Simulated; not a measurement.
# C₂H₇BNO radical: single points with varied inputs, part 2 of 2

Gaussian basis; the settings change from run to run. The steps go on from the part before.

### Step 6. SVWN5/6-31G*

This run has charge -1, multiplicity 1, atoms shaken by 0.08 Å.

Input file in.yaml:

```yaml
crystal:
  periodic: [false, false, false]
  atoms:
    - {symbol: C, position_ang: [-1.170736, -0.125439, 0.300829]}
    - {symbol: N, position_ang: [0.223258, 0.072995, -0.144878]}
    - {symbol: C, position_ang: [1.258449, -1.032143, 0.418807]}
    - {symbol: B, position_ang: [0.486508, 0.967492, -1.153496]}
    - {symbol: O, position_ang: [-0.148287, 1.978700, -1.558819]}
    - {symbol: H, position_ang: [-1.114302, -0.163971, 1.474978]}
    - {symbol: H, position_ang: [-1.672490, 0.490807, -0.060958]}
    - {symbol: H, position_ang: [-1.428868, -1.150400, 0.361326]}
    - {symbol: H, position_ang: [1.360396, -0.736426, 1.427011]}
    - {symbol: H, position_ang: [2.212294, -0.751909, 0.013097]}
    - {symbol: H, position_ang: [0.998966, -1.888038, 0.083368]}
    - {symbol: H, position_ang: [-1.045572, 1.922484, -1.276554]}
basis:
  gaussian: {orbitals: "6-31G*"}
total_charge: -1
hamiltonian: {xc: {name: SVWN5}}
output: {forces: true}
```

Command:

```bash
$ dft run in.yaml --threads 2 --pin off --events-out ev --progress --plain --max-ram 32768MiB --backend cpu
```

What it wrote, cut to the lines that bear on the results:

```text
Functional definition: SVWN5
  name "SVWN5"
  cite "Dirac, Proc. Camb. Phil. Soc. 26, 376 (1930) doi:10.1017/S0305004100016108"
  cite "Slater, Phys. Rev. 81, 385 (1951) doi:10.1103/PhysRev.81.385"
  cite "Vosko, Wilk & Nusair, Can. J. Phys. 58, 1200 (1980) doi:10.1139/p80-159"
[...]
1102 factors; their error is unknown
[...]
mean field -6340.90483349 eV, -233.0239546109 hartree, gradient 5.5e-5 eV, S^2 0.000000; 1 other end points of the search recorded, 0 dependent functions left out
[...]
reference -6340.90486028 eV, -233.0239555956 hartree; 20, 20 occupied and 69, 69 virtual orbitals, 1102 factors
Total energy: -6340.90486028 eV, -233.0239555956 hartree
Atom 0 at    -1.170736    -0.125439     0.300829 Å, force    11.250590   -10.386673     9.734567 eV/Å
Atom 1 at     0.223258     0.072995    -0.144878 Å, force     0.083551    -3.175433     1.721690 eV/Å
Atom 2 at     1.258449    -1.032143     0.418807 Å, force    -1.124697     9.665146    -0.517937 eV/Å
Atom 3 at     0.486508     0.967492    -1.153496 Å, force     7.533023    -3.227507    -0.393175 eV/Å
Atom 4 at    -0.148287     1.978700    -1.558819 Å, force     0.342815     3.586836    -2.653072 eV/Å
Atom 5 at    -1.114302    -0.163971     1.474978 Å, force    -0.512756     1.463343    -0.829632 eV/Å
Atom 6 at    -1.672490     0.490807    -0.060958 Å, force    -9.512473    10.555032    -6.169153 eV/Å
Atom 7 at    -1.428868    -1.150400     0.361326 Å, force    -1.062452    -1.904902    -1.670353 eV/Å
Atom 8 at     1.360396    -0.736426     1.427011 Å, force    -0.359381    -0.622865     2.205871 eV/Å
Atom 9 at     2.212294    -0.751909     0.013097 Å, force     0.904492     0.601676    -1.196775 eV/Å
Atom 10 at     0.998966    -1.888038     0.083368 Å, force    -2.232982    -7.011338    -1.738601 eV/Å
Atom 11 at    -1.045572     1.922484    -1.276554 Å, force    -5.309730     0.456686     1.506571 eV/Å
Dipole moment:    -0.510387    -0.677617     0.748822 e Å
```

Run time: 0.9 s. Hardware: 2 threads of AMD EPYC 7R13, shared host.

Largest force 18.144 eV/Å.

### Step 7. RPBE/aug-pcseg-2

Set apart from the defaults: charge +1, multiplicity 1, atoms shaken by 0.03 Å.

Input file in.yaml:

```yaml
crystal:
  periodic: [false, false, false]
  atoms:
    - {symbol: C, position_ang: [-1.000189, -0.115298, 0.410712]}
    - {symbol: N, position_ang: [0.238301, -0.017574, -0.086864]}
    - {symbol: C, position_ang: [1.263290, -0.905598, 0.350611]}
    - {symbol: B, position_ang: [0.624732, 1.061190, -1.022018]}
    - {symbol: O, position_ang: [-0.137469, 2.033428, -1.500175]}
    - {symbol: H, position_ang: [-1.073613, -0.050093, 1.543568]}
    - {symbol: H, position_ang: [-1.716954, 0.562505, -0.003330]}
    - {symbol: H, position_ang: [-1.411820, -1.198383, 0.065597]}
    - {symbol: H, position_ang: [1.291017, -0.897428, 1.461949]}
    - {symbol: H, position_ang: [2.203250, -0.663297, -0.046364]}
    - {symbol: H, position_ang: [0.985669, -1.978237, 0.086397]}
    - {symbol: H, position_ang: [-1.065505, 2.012543, -1.250950]}
basis:
  gaussian: {orbitals: aug-pcseg-2}
total_charge: 1
hamiltonian: {xc: {name: RPBE}}
```

Command:

```bash
$ dft run in.yaml --threads 2 --pin off --events-out ev --progress --plain --max-ram 32768MiB --backend cuda --devices 0, --max-vram 18GiB
```

What it wrote:

```text
Functional definition: RPBE
  name "RPBE"
  cite "Hammer, Hansen & Nørskov, Phys. Rev. B 59, 7413 (1999) doi:10.1103/PhysRevB.59.7413"
  cite "Perdew, Burke & Ernzerhof, Phys. Rev. Lett. 77, 3865 (1996) doi:10.1103/PhysRevLett.77.3865"
  parameter kappa = 0.804
  parameter beta = 0.06672455060314922
  exchange = rpbe_x(kappa = kappa, mu = beta*pi^2/3)
  correlation = pbe_c(beta = beta)
1412 factors; their error is unknown
mean field evaluation 1: about -6363.1118 eV, gradient 1.3e2 eV
mean field evaluation 2: about -6246.3257 eV, gradient 2.4e2 eV
mean field evaluation 4: about -6382.3410 eV, gradient 5.9e1 eV
mean field evaluation 8: about -6395.7873 eV, gradient 1.6e0 eV
mean field evaluation 16: about -6395.7330 eV, gradient 3.3e-2 eV
mean field -6395.73302559 eV, -235.0388535070 hartree, gradient 5.9e-5 eV, S^2 0.000000; 1 other end points of the search recorded, 0 dependent functions left out
reference -6395.73308388 eV, -235.0388556490 hartree; 19, 19 occupied and 372, 372 virtual orbitals, 1412 factors
Total energy: -6395.73308388 eV, -235.0388556490 hartree
```

It took 3.2 s on 1 × H100 (card shared with other runs) with 2 threads of AMD EPYC 7R13, shared host; peak host memory 0.88 GiB.

### Step 8. r2SCANh/def2-SVP

This run has D4 dispersion.

Input file in.yaml:

```yaml
crystal:
  periodic: [false, false, false]
  atoms:
    - {symbol: C, position_ang: [-1.062770, -0.172614, 0.396605]}
    - {symbol: N, position_ang: [0.273742, 0.048500, -0.104526]}
    - {symbol: C, position_ang: [1.240803, -0.910354, 0.372705]}
    - {symbol: B, position_ang: [0.632477, 1.083612, -0.970678]}
    - {symbol: O, position_ang: [-0.144216, 2.054707, -1.503729]}
    - {symbol: H, position_ang: [-1.089662, -0.114646, 1.491134]}
    - {symbol: H, position_ang: [-1.759262, 0.573309, 0.008592]}
    - {symbol: H, position_ang: [-1.436802, -1.160508, 0.102988]}
    - {symbol: H, position_ang: [1.314376, -0.886673, 1.466976]}
    - {symbol: H, position_ang: [2.219340, -0.678565, -0.046682]}
    - {symbol: H, position_ang: [0.965682, -1.930208, 0.076727]}
    - {symbol: H, position_ang: [-1.076809, 2.038241, -1.256111]}
basis:
  gaussian: {orbitals: def2-SVP}
magnetization: {spin_polarized: true, initial_magnetization: 1}
hamiltonian: {xc: {name: r2SCANh}, dispersion: d4}
output: {forces: true}
```

Command:

```bash
$ dft run in.yaml --threads 2 --pin off --events-out ev --progress --plain --max-ram 32768MiB --backend cpu
```

What it wrote, cut to the lines that bear on the results:

```text
Functional definition: r2SCANh
  name "r2SCANh"
  cite "Bursch, Neugebauer, Ehlert & Grimme, J. Chem. Phys. 156, 134105 (2022) doi:10.1063/5.0086040"
  cite "Furness, Kaplan, Ning, Perdew & Sun, J. Phys. Chem. Lett. 11, 8208 (2020) doi:10.1021/acs.jpclett.0c02405"
  cite "Furness, Kaplan, Ning, Perdew & Sun, J. Phys. Chem. Lett. 11, 9248 (2020) doi:10.1021/acs.jpclett.0c03077"
  parent r2scan
[...]
1069 factors; integrals over basis functions are off by at most 1.3e-3 eV
[...]
mean field -6392.88545462 eV, -234.9342072037 hartree, gradient 7.0e-5 eV, S^2 0.754170; 0 other end points of the search recorded, 0 dependent functions left out
[...]
reference -6392.88546567 eV, -234.9342076099 hartree; 20, 19 occupied and 85, 86 virtual orbitals, 1069 factors
Total energy: -6392.94243645 eV, -234.9363012474 hartree
[...]
Atom 2 at     1.240803    -0.910354     0.372705 Å, force    -0.134322     0.134294    -0.067084 eV/Å
Atom 3 at     0.632477     1.083612    -0.970678 Å, force     0.110952     0.286220    -0.242742 eV/Å
Atom 4 at    -0.144216     2.054707    -1.503729 Å, force     0.097854    -0.032765    -0.000083 eV/Å
Atom 5 at    -1.089662    -0.114646     1.491134 Å, force    -0.037828     0.000098     0.251195 eV/Å
Atom 6 at    -1.759262     0.573309     0.008592 Å, force    -0.138367     0.178266    -0.099345 eV/Å
Atom 7 at    -1.436802    -1.160508     0.102988 Å, force    -0.112118    -0.223184    -0.045611 eV/Å
Atom 8 at     1.314376    -0.886673     1.466976 Å, force     0.033506    -0.016660     0.243234 eV/Å
Atom 9 at     2.219340    -0.678565    -0.046682 Å, force     0.227314     0.034472    -0.082857 eV/Å
Atom 10 at     0.965682    -1.930208     0.076727 Å, force    -0.040191    -0.237383    -0.050836 eV/Å
Atom 11 at    -1.076809     2.038241    -1.256111 Å, force    -0.099947    -0.032601     0.049495 eV/Å
Dipole moment:    -0.429531    -0.324431     0.351596 e Å
```

Wall time 4.4 s (2 threads of AMD EPYC 7R13, shared host); peak memory 0.36 GiB.

Largest force 0.391 eV/Å, dipole 3.09 D, ⟨S²⟩ 0.754.

### Step 9. wPBEh/def2-TZVP

This run has multiplicity 4, the search for lower states set to off.

Changes to in.yaml since step 8:

```diff
@@ -16,5 +16,5 @@
 basis:
-  gaussian: {orbitals: def2-SVP}
-magnetization: {spin_polarized: true, initial_magnetization: 1}
-hamiltonian: {xc: {name: r2SCANh}, dispersion: d4}
-output: {forces: true}
+  gaussian: {orbitals: def2-TZVP}
+magnetization: {spin_polarized: true, initial_magnetization: 3}
+hamiltonian: {xc: {name: wPBEh}}
+scf: {lower_state_search: off}
```

Launched as before.

What it wrote, cut to the lines that bear on the results:

```text
Functional definition: wPBEh
  name "wPBEh"
  cite "Heyd, Scuseria & Ernzerhof, J. Chem. Phys. 118, 8207 (2003) doi:10.1063/1.1564060"
  cite "Krukau, Vydrov, Izmaylov & Scuseria, J. Chem. Phys. 125, 224106 (2006) doi:10.1063/1.2404663"
  cite "Heyd & Scuseria, J. Chem. Phys. 120, 7274 (2004) doi:10.1063/1.1668634"
  cite "Ernzerhof & Perdew, J. Chem. Phys. 109, 3313 (1998) doi:10.1063/1.476928"
  cite "Perdew, Burke & Ernzerhof, Phys. Rev. Lett. 77, 3865 (1996) doi:10.1103/PhysRevLett.77.3865"
  parent pbe
[...]
1143 factors; their error is unknown
96 factors; integrals over basis functions are off by at most 3.5e-7 eV
[...]
mean field -6391.19698269 eV, -234.8721570051 hartree, gradient 3.4e-6 eV, S^2 3.757019; 0 other end points of the search recorded, 0 dependent functions left out
reference -6391.19703061 eV, -234.8721587660 hartree; 21, 18 occupied and 176, 179 virtual orbitals, 1143 factors
Total energy: -6391.19703061 eV, -234.8721587660 hartree
Checks for a lower state left out: stability, starts, cluster_reference, orbital_swaps, neighbouring_geometries, increment
```

It took 4.6 s on 2 threads of AMD EPYC 7R13, shared host; peak memory 0.51 GiB.

⟨S²⟩ 3.757.

### Step 10. CCSD(T)/x2c-TZVPPall

Options: charge +1, multiplicity 1, density fitting with cc-pVTZ-jkfit, a grid of angular degree 23.

Changes to in.yaml since step 9:

```diff
@@ -16,5 +16,5 @@
 basis:
-  gaussian: {orbitals: def2-TZVP}
-magnetization: {spin_polarized: true, initial_magnetization: 3}
-hamiltonian: {xc: {name: wPBEh}}
-scf: {lower_state_search: off}
+  gaussian: {orbitals: x2c-TZVPPall, fitting: {mean_field: cc-pVTZ-jkfit}, final_grid: {core_spheres: 8, valence_spheres: 7, degree: 23}}
+total_charge: 1
+hamiltonian: {xc: {name: HF}}
+correlation: {method: ccsd_t}
```

Command:

```bash
$ dft run in.yaml --threads 2 --pin off --events-out ev --progress --plain --max-ram 32768MiB --backend cuda --devices 0, --max-vram 18GiB
```

What it wrote, cut to the lines that bear on the results:

```text
Functional definition: HF
  name "HF"
  cite "Fock, Z. Phys. 61, 126 (1930) doi:10.1007/BF01340294"
  parent pbe
[...]
605 factors; integrals over basis functions are off by at most 7.0e-1 eV
[...]
mean field -6361.00544143 eV, -233.7626383282 hartree, gradient 1.7e-6 eV, S^2 0.000000; 0 other end points of the search recorded, 0 dependent functions left out
5 core orbitals not correlated: weight in the atoms' cores, before any rotation towards them, 1.000 or more for the frozen orbitals, at most 0.000 for the correlated occupied ones
reference -6361.00544143 eV, -233.7626383282 hartree; 14, 14 occupied and 234, 234 virtual orbitals, 605 factors
second order -23.62509535 eV of doubles, -0.00000000 eV of singles
cycle   1  -23.87996124 eV  change   -2.5e-1 eV  update   1.1e-1
[...]
cycle  11  -24.57164478 eV  change    8.2e-6 eV  update   1.5e-5
perturbative correction -0.98942922 eV, -0.0363608531 hartree
Total energy: -6386.56651543 eV, -234.7019904717 hartree
Relativity: scalar
```

It took 2.8 s on 1 × H100 (card shared with other runs) with 2 threads of AMD EPYC 7R13, shared host; peak host memory 0.79 GiB.

T1 0.014.

### Step 11. The runs in one table

| level | charge | multiplicity | geometry | functions | energy (eV) | time |
| --- | --- | --- | --- | --- | --- | --- |
| wB97X-V/ANO-RCC-VTZP | 0 | 2 | relaxed | 248 | -6405.562 | 2.3 min |
| RPA/aug-cc-pVTZ | 0 | 2 | relaxed | 391 | -6401.505 | 8.5 s |
| wB97X-V/x2c-TZVPPall | 1 | 1 | shaken | 253 | -6395.546 | 10 s |
| rPW86-PBE/6-31++G** | 0 | 2 | shaken | 137 | -6415.588 | 8 s |
| SVWN5/6-31G* | -1 | 1 | shaken | 89 | -6340.905 | 0.9 s |
| RPBE/aug-pcseg-2 | 1 | 1 | shaken | 391 | -6395.733 | 3.2 s |
| r2SCANh/def2-SVP | 0 | 2 | relaxed | 105 | -6392.942 | 4.4 s |
| wPBEh/def2-TZVP | 0 | 4 | relaxed | 197 | -6391.197 | 4.6 s |
| CCSD(T)/x2c-TZVPPall | 1 | 1 | relaxed | 253 | -6386.567 | 2.8 s |

### Step 12. Results

The summary covers parts 1 to 2.

```
                                         quantity                          value
                                             runs                              9
                                         quickest            SVWN5/6-31G*, 0.9 s
                                          slowest  wB97X-V/ANO-RCC-VTZP, 2.3 min
spread of total energies, same state and geometry                        12.6 eV
```

In words: Run time spans a factor of 153, from SVWN5/6-31G* to wB97X-V/ANO-RCC-VTZP. The jobs differ in tasks and options as well as level. Total energies at one charge and spin differ by 13 eV between levels, so only differences within one level mean anything. At the PBE0-D4/def2-TZVP geometry and in the same state, runs without warnings or point charges leave forces up to 0.39 eV/Å (r2SCANh/def2-SVP).
